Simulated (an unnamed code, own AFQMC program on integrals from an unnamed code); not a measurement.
# MoH₂ClO₂F₂ (doublet): AFQMC on the coupled-cluster ladder as a fragment species, def2-SVP

How near does AFQMC come to the top of the ladder for MoH₂ClO₂F₂ (doublet)?

Computed with the unnamed code, Gaussian basis, and an in-house AFQMC program on its integrals; all values are calculated. Level: def2-SVP, frozen cores.

To be run: PBE (unrestricted); CCSD(T) on UHF; r2SCAN (unrestricted); PBE0 (unrestricted); B3LYP (unrestricted); CCSD(T) on UHF; wB97M-V (unrestricted); MP2 on UHF; PBE (unrestricted); r2SCAN (unrestricted); PBE0 (unrestricted); B2PLYP (unrestricted); B3LYP (unrestricted); wB97M-V (unrestricted); B2PLYP (unrestricted); Phaseless AFQMC, CISD trial on UHF.

18 further runs of the same task are left out: 3 that didn't finish, 15 set aside as unsound or not needed.

## (1) The geometry

The geometry is a PBE0/def2-SVP stationary point (not a proven minimum). No spin-orbit coupling is included. Elements past krypton take def2 core potentials.

8 atoms, charge 0, spin multiplicity 2.

Atoms are counted from 1 here; the program's logs count them from 0.

Bond lengths: O1–Mo2 1.855 Å, O1–H7 0.972 Å, Mo2–O3 1.853 Å, Mo2–F4 1.872 Å, Mo2–F5 1.877 Å, Mo2–Cl6 2.227 Å, O3–H8 0.972 Å. Angles: Mo2–O1–H7 114.5°, O1–Mo2–O3 88.9°, O1–Mo2–F4 82.3°, O1–Mo2–F5 143.6°, O1–Mo2–Cl6 107.8°, O3–Mo2–F4 140.3°, O3–Mo2–F5 82.1°, O3–Mo2–Cl6 108.9°, F4–Mo2–F5 82.6°, F4–Mo2–Cl6 110.7°, F5–Mo2–Cl6 108.5°, Mo2–O3–H8 113.5°.

## (2) PBE (unrestricted)

The input, in.yaml:

```yaml
crystal:
  periodic: [false, false, false]
  atoms:
    - {symbol: O, position_ang: [-0.837443, -1.462473, -0.617727]}
    - {symbol: Mo, position_ang: [-0.475178, 0.343666, -0.395682]}
    - {symbol: O, position_ang: [1.042972, 0.130598, -1.436337]}
    - {symbol: F, position_ang: [-1.094615, -0.003400, 1.336610]}
    - {symbol: F, position_ang: [0.629969, 1.563234, 0.506295]}
    - {symbol: Cl, position_ang: [-1.990950, 1.488584, -1.558571]}
    - {symbol: H, position_ang: [-1.372399, -1.856767, 0.091535]}
    - {symbol: H, position_ang: [1.722884, 0.806688, -1.274024]}
basis:
  gaussian: {orbitals: def2-SVP}
magnetization: {spin_polarized: true, initial_magnetization: 1}
hamiltonian: {xc: {name: PBE}}
output: {orbitals: {seedname: orbitals}}
```

Started as:

```bash
$ dft run in.yaml --threads 1 --pin off --events-out ev --progress --plain --max-ram 8192MiB --backend cpu
```

Output:

```text
Functional definition: PBE
  name "PBE"
  cite "Perdew, Burke & Ernzerhof, Phys. Rev. Lett. 77, 3865 (1996) doi:10.1103/PhysRevLett.77.3865"
  parent pbe
  parameter kappa = 0.804
  parameter beta = 0.06672455060314922
  exchange = pbe_x(kappa = kappa, mu = beta*pi^2/3)
  correlation = pbe_c(beta = beta)
1196 factors; their error is unknown
mean field evaluation 1: about -23904.5848 eV, gradient 6.4e1 eV
mean field evaluation 2: about -23611.2431 eV, gradient 2.3e2 eV
mean field evaluation 4: about -23916.3059 eV, gradient 2.8e1 eV
mean field evaluation 8: about -23919.2686 eV, gradient 5.4e-1 eV
mean field evaluation 16: about -23919.2158 eV, gradient 8.3e-3 eV
mean field evaluation 32: about -23918.8922 eV, gradient 1.8e0 eV
mean field -23919.21578423 eV, -879.0149670436 hartree, gradient 3.8e-5 eV, S^2 0.753417; 4 other end points of the search recorded, 0 dependent functions left out
reference -23919.21585745 eV, -879.0149697346 hartree; 34, 33 occupied and 81, 82 virtual orbitals, 1196 factors
Total energy: -23919.21585745 eV, -879.0149697346 hartree
```

It took 8 s on 1 thread of AMD EPYC 7R13 (Zen 3), shared host; peak memory 5.4 GiB.

From the report: ⟨S²⟩ of the determinant 0.753 (pure doublet: 0.75).

## (3) CCSD(T) on UHF

Edit in.yaml of step 2 so:

```diff
@@ -14,3 +14,2 @@
 magnetization: {spin_polarized: true, initial_magnetization: 1}
-hamiltonian: {xc: {name: PBE}}
-output: {orbitals: {seedname: orbitals}}
+correlation: {method: ccsd_t, electrons: outside_noble_gas, hamiltonian_folder: ham}
```

Started as:

```bash
$ dft run in.yaml --threads 1 --pin off --events-out ev --progress --plain --max-ram 24576MiB --backend cuda --devices 0, --max-vram 18GiB
```

Output (excerpt; [...] marks lines left out):

```text
Functional definition: HF
  name "HF"
  cite "Fock, Z. Phys. 61, 126 (1930) doi:10.1007/BF01340294"
  parent pbe
[...]
1101 factors; integrals over basis functions are off by at most 9.6e-4 eV
[...]
mean field -23849.96103814 eV, -876.4699020674 hartree, gradient 2.7e-6 eV, S^2 0.764567; 9 other end points of the search recorded, 0 dependent functions left out
determinant -23849.96103814 eV, -876.4699020674 hartree, with singles and doubles -23879.99229386 eV, -877.5735303593 hartree
determinant -23848.91032843 eV, -876.4312891979 hartree, with singles and doubles -23878.83054641 eV, -877.5308369278 hartree
determinant -23847.94499860 eV, -876.3958139809 hartree, with singles and doubles -23877.93994632 eV, -877.4981079783 hartree
13 core orbitals not correlated: weight in the atoms' cores, before any rotation towards them, 0.984 or more for the frozen orbitals, at most 0.010 for the correlated occupied ones
reference -23849.96103814 eV, -876.4699020674 hartree; 21, 20 occupied and 81, 82 virtual orbitals, 1101 factors
second order -30.23077081 eV of doubles, -0.00000000 eV of singles
cycle   1  -30.03281223 eV  change   -1.6e-3 eV  update   2.9e-3
[...]
cycle  11  -30.03266261 eV  change   -2.3e-5 eV  update   4.0e-5
perturbative correction -1.11137975 eV, -0.0408424527 hartree
Total energy: -23881.10508050 eV, -877.6144245141 hartree
```

It took 22 s on 1 × NVIDIA H100 80GB HBM3 with 1 thread of AMD EPYC 7R13 (Zen 3), shared host; peak host memory 5.4 GiB.

From the report: ⟨S²⟩ of the determinant 0.765 (pure doublet: 0.75); correlation -31.1440 eV; T1 0.025; largest double amplitude 0.04.

This run also writes the integrals to the folder ham.

## (4) r2SCAN (unrestricted)

Edit in.yaml of step 3 so:

```diff
@@ -14,2 +14,2 @@
 magnetization: {spin_polarized: true, initial_magnetization: 1}
-correlation: {method: ccsd_t, electrons: outside_noble_gas, hamiltonian_folder: ham}
+hamiltonian: {xc: {name: r2SCAN}}
```

Started as:

```bash
$ dft run in.yaml --threads 1 --pin off --events-out ev --progress --plain --max-ram 8192MiB --backend cpu
```

Output (excerpt; [...] marks lines left out):

```text
Functional definition: r2SCAN
  name "r2SCAN"
  cite "Furness, Kaplan, Ning, Perdew & Sun, J. Phys. Chem. Lett. 11, 8208 (2020) doi:10.1021/acs.jpclett.0c02405"
  cite "Furness, Kaplan, Ning, Perdew & Sun, J. Phys. Chem. Lett. 11, 9248 (2020) doi:10.1021/acs.jpclett.0c03077"
  parent r2scan
[...]
1196 factors; their error is unknown
[...]
mean field -23928.77918952 eV, -879.3664157059 hartree, gradient 3.6e-5 eV, S^2 0.756318; 4 other end points of the search recorded, 0 dependent functions left out
reference -23928.77922797 eV, -879.3664171187 hartree; 34, 33 occupied and 81, 82 virtual orbitals, 1196 factors
Total energy: -23928.77922797 eV, -879.3664171187 hartree
```

Run time: 18 s. Hardware: 1 thread of AMD EPYC 7R13 (Zen 3), shared host; peak memory 5.4 GiB.

From the report: ⟨S²⟩ of the determinant 0.756 (pure doublet: 0.75).

## (5) PBE0 (unrestricted)

Edit in.yaml of step 4 so:

```diff
@@ -14,2 +14,3 @@
 magnetization: {spin_polarized: true, initial_magnetization: 1}
-hamiltonian: {xc: {name: r2SCAN}}
+hamiltonian: {xc: {name: PBE0}}
+output: {orbitals: {seedname: orbitals}}
```

The command is unchanged.

Output (excerpt; [...] marks lines left out):

```text
Functional definition: PBE0
  name "PBE0"
  cite "Adamo & Barone, J. Chem. Phys. 110, 6158 (1999) doi:10.1063/1.478522"
  cite "Perdew, Burke & Ernzerhof, Phys. Rev. Lett. 77, 3865 (1996) doi:10.1103/PhysRevLett.77.3865"
  parent pbe
[...]
1101 factors; integrals over basis functions are off by at most 9.6e-4 eV
[...]
mean field -23918.18933926 eV, -878.9772458869 hartree, gradient 2.4e-5 eV, S^2 0.754934; 4 other end points of the search recorded, 0 dependent functions left out
reference -23918.18939522 eV, -878.9772479433 hartree; 34, 33 occupied and 81, 82 virtual orbitals, 1101 factors
Total energy: -23918.18939522 eV, -878.9772479433 hartree
```

It took 14 s on 1 thread of AMD EPYC 7R13 (Zen 3), shared host; peak memory 5.4 GiB.

From the report: ⟨S²⟩ of the determinant 0.755 (pure doublet: 0.75).

## (6) B3LYP (unrestricted)

Edit in.yaml of step 5 so:

```diff
@@ -14,3 +14,2 @@
 magnetization: {spin_polarized: true, initial_magnetization: 1}
-hamiltonian: {xc: {name: PBE0}}
-output: {orbitals: {seedname: orbitals}}
+hamiltonian: {xc: {name: B3LYP}}
```

The command is unchanged.

Output (excerpt; [...] marks lines left out):

```text
Functional definition: B3LYP
  name "B3LYP"
  cite "Stephens, Devlin, Chabalowski & Frisch, J. Phys. Chem. 98, 11623 (1994) doi:10.1021/j100096a001"
  cite "Becke, Phys. Rev. A 38, 3098 (1988) doi:10.1103/PhysRevA.38.3098"
  cite "Lee, Yang & Parr, Phys. Rev. B 37, 785 (1988) doi:10.1103/PhysRevB.37.785"
  cite "Vosko, Wilk & Nusair, Can. J. Phys. 58, 1200 (1980) doi:10.1139/p80-159"
[...]
1101 factors; integrals over basis functions are off by at most 9.6e-4 eV
[...]
mean field -23933.17932817 eV, -879.5281178188 hartree, gradient 1.7e-5 eV, S^2 0.753751; 4 other end points of the search recorded, 0 dependent functions left out
reference -23933.17964480 eV, -879.5281294545 hartree; 34, 33 occupied and 81, 82 virtual orbitals, 1101 factors
Total energy: -23933.17964480 eV, -879.5281294545 hartree
```

Run time: 14 s. Hardware: 1 thread of AMD EPYC 7R13 (Zen 3), shared host; peak memory 5.4 GiB.

From the report: ⟨S²⟩ of the determinant 0.754 (pure doublet: 0.75).

## (7) CCSD(T) on UHF

Edit in.yaml of step 6 so:

```diff
@@ -12,4 +12,4 @@
 basis:
-  gaussian: {orbitals: def2-SVP}
+  gaussian: {orbitals: def2-TZVPP}
 magnetization: {spin_polarized: true, initial_magnetization: 1}
-hamiltonian: {xc: {name: B3LYP}}
+correlation: {method: ccsd_t, electrons: outside_noble_gas}
```

Started as:

```bash
$ dft run in.yaml --threads 1 --pin off --events-out ev --progress --plain --max-ram 24576MiB --backend cuda --devices 0, --max-vram 18GiB
```

Output (excerpt; [...] marks lines left out):

```text
Functional definition: HF
  name "HF"
  cite "Fock, Z. Phys. 61, 126 (1930) doi:10.1007/BF01340294"
  parent pbe
[...]
1631 factors; integrals over basis functions are off by at most 1.0e-3 eV
[...]
mean field -23867.45270241 eV, -877.1127088732 hartree, gradient 5.3e-6 eV, S^2 0.761829; 7 other end points of the search recorded, 0 dependent functions left out
determinant -23867.45270241 eV, -877.1127088732 hartree, with singles and doubles -23906.20636471 eV, -878.5368796944 hartree
determinant -23866.44900226 eV, -877.0758235728 hartree, with singles and doubles -23905.11521495 eV, -878.4967806803 hartree
13 core orbitals not correlated: weight in the atoms' cores, before any rotation towards them, 0.982 or more for the frozen orbitals, at most 0.011 for the correlated occupied ones
reference -23867.45270241 eV, -877.1127088732 hartree; 21, 20 occupied and 216, 217 virtual orbitals, 1631 factors
second order -39.11768291 eV of doubles, -0.00000000 eV of singles
cycle   1  -38.58066936 eV  change    -3.4e0 eV  update   3.2e-2
[...]
cycle  13  -38.68236253 eV  change   -1.4e-5 eV  update   5.1e-5
perturbative correction -1.88273335 eV, -0.0691891746 hartree
Total energy: -23908.01779830 eV, -878.6034486511 hartree
```

Wall time 44 s (1 × NVIDIA H100 80GB HBM3 with 1 thread of AMD EPYC 7R13 (Zen 3), shared host); peak host memory 5.4 GiB.

From the report: ⟨S²⟩ of the determinant 0.762 (pure doublet: 0.75); correlation -40.5651 eV; T1 0.025; largest double amplitude 0.03.

## (8) wB97M-V (unrestricted)

Edit in.yaml of step 7 so:

```diff
@@ -12,4 +12,5 @@
 basis:
-  gaussian: {orbitals: def2-TZVPP}
+  gaussian: {orbitals: def2-SVP}
 magnetization: {spin_polarized: true, initial_magnetization: 1}
-correlation: {method: ccsd_t, electrons: outside_noble_gas}
+hamiltonian: {xc: {name: wB97M-V}}
+output: {orbitals: {seedname: orbitals}}
```

Started as:

```bash
$ dft run in.yaml --threads 1 --pin off --events-out ev --progress --plain --max-ram 8192MiB --backend cpu
```

Output (excerpt; [...] marks lines left out):

```text
Functional definition: wB97M-V
  name "wB97M-V"
  cite "Mardirossian & Head-Gordon, J. Chem. Phys. 144, 214110 (2016) doi:10.1063/1.4952647"
  cite "Becke, J. Chem. Phys. 107, 8554 (1997) doi:10.1063/1.475007"
  cite "Vydrov & Van Voorhis, J. Chem. Phys. 133, 244103 (2010) doi:10.1063/1.3521275"
  # Of w^i u^j: cxij and so on, Table III.
[...]
  gx(w, u) = 1 - cx + cx01*u + cx10*w
  gss(w, u) = css00 + css04*u^4 + css10*w + css20*w^2 + css43*w^4*u^3
  gos(w, u) = cos00 + cos10*w + (cos20 + cos21*u)*w^2 + (cos60 + cos61*u)*w^6
[...]
      + integral(e_c_pw_mod_opposite_spin*gos(b97_w_opposite, b97_u_opposite)) + vv10(b, c)
1101 factors; integrals over basis functions are off by at most 9.6e-4 eV
236 factors; integrals over basis functions are off by at most 8.0e-6 eV
[...]
mean field -23926.19552505 eV, -879.2714677876 hartree, gradient 4.3e-5 eV, S^2 0.754289; 4 other end points of the search recorded, 0 dependent functions left out
reference -23926.19561061 eV, -879.2714709322 hartree; 34, 33 occupied and 81, 82 virtual orbitals, 1101 factors
Total energy: -23926.19561061 eV, -879.2714709322 hartree
```

Wall time 57 s (1 thread of AMD EPYC 7R13 (Zen 3), shared host); peak memory 5.4 GiB.

From the report: ⟨S²⟩ of the determinant 0.754 (pure doublet: 0.75).

## (9) MP2 on UHF

Edit in.yaml of step 8 so:

```diff
@@ -12,5 +12,4 @@
 basis:
-  gaussian: {orbitals: def2-SVP}
+  gaussian: {orbitals: "def2-QZVPP.json"}
 magnetization: {spin_polarized: true, initial_magnetization: 1}
-hamiltonian: {xc: {name: wB97M-V}}
-output: {orbitals: {seedname: orbitals}}
+correlation: {method: mp2, electrons: outside_noble_gas}
```

Started as:

```bash
$ dft run in.yaml --threads 1 --pin off --events-out ev --progress --plain --max-ram 24576MiB --backend cuda --devices 0, --max-vram 18GiB
```

Output (excerpt; [...] marks lines left out):

```text
Functional definition: HF
  name "HF"
  cite "Fock, Z. Phys. 61, 126 (1930) doi:10.1007/BF01340294"
  parent pbe
[...]
2756 factors; integrals over basis functions are off by at most 9.0e-4 eV
[...]
mean field -23868.41577107 eV, -877.1481009936 hartree, gradient 2.8e-6 eV, S^2 0.761631; 6 other end points of the search recorded, 0 dependent functions left out
13 core orbitals not correlated: weight in the atoms' cores, before any rotation towards them, 0.982 or more for the frozen orbitals, at most 0.012 for the correlated occupied ones
reference -23868.41577107 eV, -877.1481009936 hartree; 21, 20 occupied and 405, 406 virtual orbitals, 2756 factors
second order -42.33910654 eV of doubles, -0.00000000 eV of singles
Total energy: -23910.75487761 eV, -878.7040344605 hartree
```

It took 13 s on 1 × NVIDIA H100 80GB HBM3 with 1 thread of AMD EPYC 7R13 (Zen 3), shared host; peak host memory 5.4 GiB.

From the report: ⟨S²⟩ of the determinant 0.762 (pure doublet: 0.75).

## (10) PBE (unrestricted)

Edit in.yaml of step 9 so:

```diff
@@ -12,4 +12,5 @@
 basis:
-  gaussian: {orbitals: "def2-QZVPP.json"}
+  gaussian: {orbitals: def2-TZVP}
 magnetization: {spin_polarized: true, initial_magnetization: 1}
-correlation: {method: mp2, electrons: outside_noble_gas}
+hamiltonian: {xc: {name: PBE}}
+output: {orbitals: {seedname: orbitals}}
```

Same command.

Output:

```text
Functional definition: PBE
  name "PBE"
  cite "Perdew, Burke & Ernzerhof, Phys. Rev. Lett. 77, 3865 (1996) doi:10.1103/PhysRevLett.77.3865"
  parent pbe
  parameter kappa = 0.804
  parameter beta = 0.06672455060314922
  exchange = pbe_x(kappa = kappa, mu = beta*pi^2/3)
  correlation = pbe_c(beta = beta)
1266 factors; their error is unknown
mean field evaluation 1: about -23918.4518 eV, gradient 7.4e1 eV
mean field evaluation 2: about -23602.2699 eV, gradient 2.6e2 eV
mean field evaluation 4: about -23929.7301 eV, gradient 4.1e1 eV
mean field evaluation 8: about -23935.8455 eV, gradient 6.8e-1 eV
mean field evaluation 16: about -23935.8324 eV, gradient 9.4e-3 eV
mean field evaluation 32: about -23934.8936 eV, gradient 3.2e0 eV
mean field -23935.83239482 eV, -879.6256162199 hartree, gradient 8.7e-6 eV, S^2 0.753496; 2 other end points of the search recorded, 0 dependent functions left out
reference -23935.83246095 eV, -879.6256186500 hartree; 34, 33 occupied and 179, 180 virtual orbitals, 1266 factors
Total energy: -23935.83246095 eV, -879.6256186500 hartree
```

Wall time 6 s (1 × NVIDIA H100 80GB HBM3 with 1 thread of AMD EPYC 7R13 (Zen 3), shared host); peak host memory 5.4 GiB.

From the report: ⟨S²⟩ of the determinant 0.753 (pure doublet: 0.75).

## (11) r2SCAN (unrestricted)

Edit in.yaml of step 10 so:

```diff
@@ -14,3 +14,2 @@
 magnetization: {spin_polarized: true, initial_magnetization: 1}
-hamiltonian: {xc: {name: PBE}}
-output: {orbitals: {seedname: orbitals}}
+hamiltonian: {xc: {name: r2SCAN}}
```

Same command.

Output (excerpt; [...] marks lines left out):

```text
Functional definition: r2SCAN
  name "r2SCAN"
  cite "Furness, Kaplan, Ning, Perdew & Sun, J. Phys. Chem. Lett. 11, 8208 (2020) doi:10.1021/acs.jpclett.0c02405"
  cite "Furness, Kaplan, Ning, Perdew & Sun, J. Phys. Chem. Lett. 11, 9248 (2020) doi:10.1021/acs.jpclett.0c03077"
  parent r2scan
[...]
1266 factors; their error is unknown
[...]
mean field -23945.48715254 eV, -879.9804220217 hartree, gradient 7.1e-5 eV, S^2 0.756283; 4 other end points of the search recorded, 0 dependent functions left out
reference -23945.48717419 eV, -879.9804228172 hartree; 34, 33 occupied and 179, 180 virtual orbitals, 1266 factors
Total energy: -23945.48717419 eV, -879.9804228172 hartree
```

Wall time 8 s (1 × NVIDIA H100 80GB HBM3 with 1 thread of AMD EPYC 7R13 (Zen 3), shared host); peak host memory 5.4 GiB.

From the report: ⟨S²⟩ of the determinant 0.756 (pure doublet: 0.75).

## (12) PBE0 (unrestricted)

Edit in.yaml of step 11 so:

```diff
@@ -14,2 +14,3 @@
 magnetization: {spin_polarized: true, initial_magnetization: 1}
-hamiltonian: {xc: {name: r2SCAN}}
+hamiltonian: {xc: {name: PBE0}}
+output: {orbitals: {seedname: orbitals}}
```

Launched as before.

Output:

```text
Functional definition: PBE0
  name "PBE0"
  cite "Adamo & Barone, J. Chem. Phys. 110, 6158 (1999) doi:10.1063/1.478522"
  cite "Perdew, Burke & Ernzerhof, Phys. Rev. Lett. 77, 3865 (1996) doi:10.1103/PhysRevLett.77.3865"
  parent pbe
  parameter a = 0.25
  parameter kappa = 0.804
  parameter beta = 0.06672455060314922
  exchange = (1 - a)*pbe_x(kappa = kappa, mu = beta*pi^2/3) + a*exact_x
  correlation = pbe_c(beta = beta)
1348 factors; their error is unknown
mean field evaluation 1: about -23920.5444 eV, gradient 6.6e1 eV
mean field evaluation 2: about -23704.1480 eV, gradient 2.4e2 eV
mean field evaluation 4: about -23933.2845 eV, gradient 2.1e1 eV
mean field evaluation 8: about -23934.6400 eV, gradient 1.5e-1 eV
mean field evaluation 16: about -23934.7782 eV, gradient 1.0e-2 eV
mean field evaluation 32: about -23934.6866 eV, gradient 1.8e0 eV
mean field -23934.77824464 eV, -879.5868769152 hartree, gradient 5.4e-5 eV, S^2 0.754903; 4 other end points of the search recorded, 0 dependent functions left out
reference -23934.77828936 eV, -879.5868785587 hartree; 34, 33 occupied and 179, 180 virtual orbitals, 1348 factors
Total energy: -23934.77828936 eV, -879.5868785587 hartree
```

Run time: 8.5 s. Hardware: 1 × NVIDIA H100 80GB HBM3 with 1 thread of AMD EPYC 7R13 (Zen 3), shared host; peak host memory 5.4 GiB.

From the report: ⟨S²⟩ of the determinant 0.755 (pure doublet: 0.75).

## (13) B2PLYP (unrestricted)

Edit in.yaml of step 12 so:

```diff
@@ -12,5 +12,5 @@
 basis:
-  gaussian: {orbitals: def2-TZVP}
+  gaussian: {orbitals: def2-SVP}
 magnetization: {spin_polarized: true, initial_magnetization: 1}
-hamiltonian: {xc: {name: PBE0}}
-output: {orbitals: {seedname: orbitals}}
+hamiltonian: {xc: {name: B2PLYP}}
+correlation: {electrons: outside_noble_gas}
```

Started as:

```bash
$ dft run in.yaml --threads 1 --pin off --events-out ev --progress --plain --max-ram 8192MiB --backend cpu
```

Output (excerpt; [...] marks lines left out):

```text
Functional definition: B2PLYP
  name "B2PLYP"
  cite "Grimme, J. Chem. Phys. 124, 034108 (2006) doi:10.1063/1.2148954"
  cite "Becke, Phys. Rev. A 38, 3098 (1988) doi:10.1103/PhysRevA.38.3098"
  cite "Lee, Yang & Parr, Phys. Rev. B 37, 785 (1988) doi:10.1103/PhysRevB.37.785"
[...]
1101 factors; integrals over basis functions are off by at most 9.6e-4 eV
[...]
mean field -23905.21327912 eV, -878.5003844720 hartree, gradient 7.9e-6 eV, S^2 0.756773; 5 other end points of the search recorded, 0 dependent functions left out
13 core orbitals not correlated: weight in the atoms' cores, before any rotation towards them, 0.989 or more for the frozen orbitals, at most 0.006 for the correlated occupied ones
reference -23905.21347676 eV, -878.5003917353 hartree; 21, 20 occupied and 81, 82 virtual orbitals, 1101 factors
second order -38.24149685 eV of doubles, -0.00000000 eV of singles
Total energy: -23915.53868091 eV, -878.8798359890 hartree
```

It took 28 s on 1 thread of AMD EPYC 7R13 (Zen 3), shared host; peak memory 5.4 GiB.

From the report: ⟨S²⟩ of the determinant 0.757 (pure doublet: 0.75).

## (14) B3LYP (unrestricted)

Edit in.yaml of step 13 so:

```diff
@@ -12,5 +12,4 @@
 basis:
-  gaussian: {orbitals: def2-SVP}
+  gaussian: {orbitals: def2-TZVP}
 magnetization: {spin_polarized: true, initial_magnetization: 1}
-hamiltonian: {xc: {name: B2PLYP}}
-correlation: {electrons: outside_noble_gas}
+hamiltonian: {xc: {name: B3LYP}}
```

Started as:

```bash
$ dft run in.yaml --threads 1 --pin off --events-out ev --progress --plain --max-ram 24576MiB --backend cuda --devices 0, --max-vram 18GiB
```

Output (excerpt; [...] marks lines left out):

```text
Functional definition: B3LYP
  name "B3LYP"
  cite "Stephens, Devlin, Chabalowski & Frisch, J. Phys. Chem. 98, 11623 (1994) doi:10.1021/j100096a001"
  cite "Becke, Phys. Rev. A 38, 3098 (1988) doi:10.1103/PhysRevA.38.3098"
  cite "Lee, Yang & Parr, Phys. Rev. B 37, 785 (1988) doi:10.1103/PhysRevB.37.785"
  cite "Vosko, Wilk & Nusair, Can. J. Phys. 58, 1200 (1980) doi:10.1139/p80-159"
[...]
1336 factors; their error is unknown
[...]
mean field -23949.93258609 eV, -880.1437886915 hartree, gradient 1.9e-5 eV, S^2 0.753691; 4 other end points of the search recorded, 0 dependent functions left out
reference -23949.93288323 eV, -880.1437996110 hartree; 34, 33 occupied and 179, 180 virtual orbitals, 1336 factors
Total energy: -23949.93288323 eV, -880.1437996110 hartree
```

Run time: 6.5 s. Hardware: 1 × NVIDIA H100 80GB HBM3 with 1 thread of AMD EPYC 7R13 (Zen 3), shared host; peak host memory 5.4 GiB.

From the report: ⟨S²⟩ of the determinant 0.754 (pure doublet: 0.75).

(Part 1 of 2 ends here.)
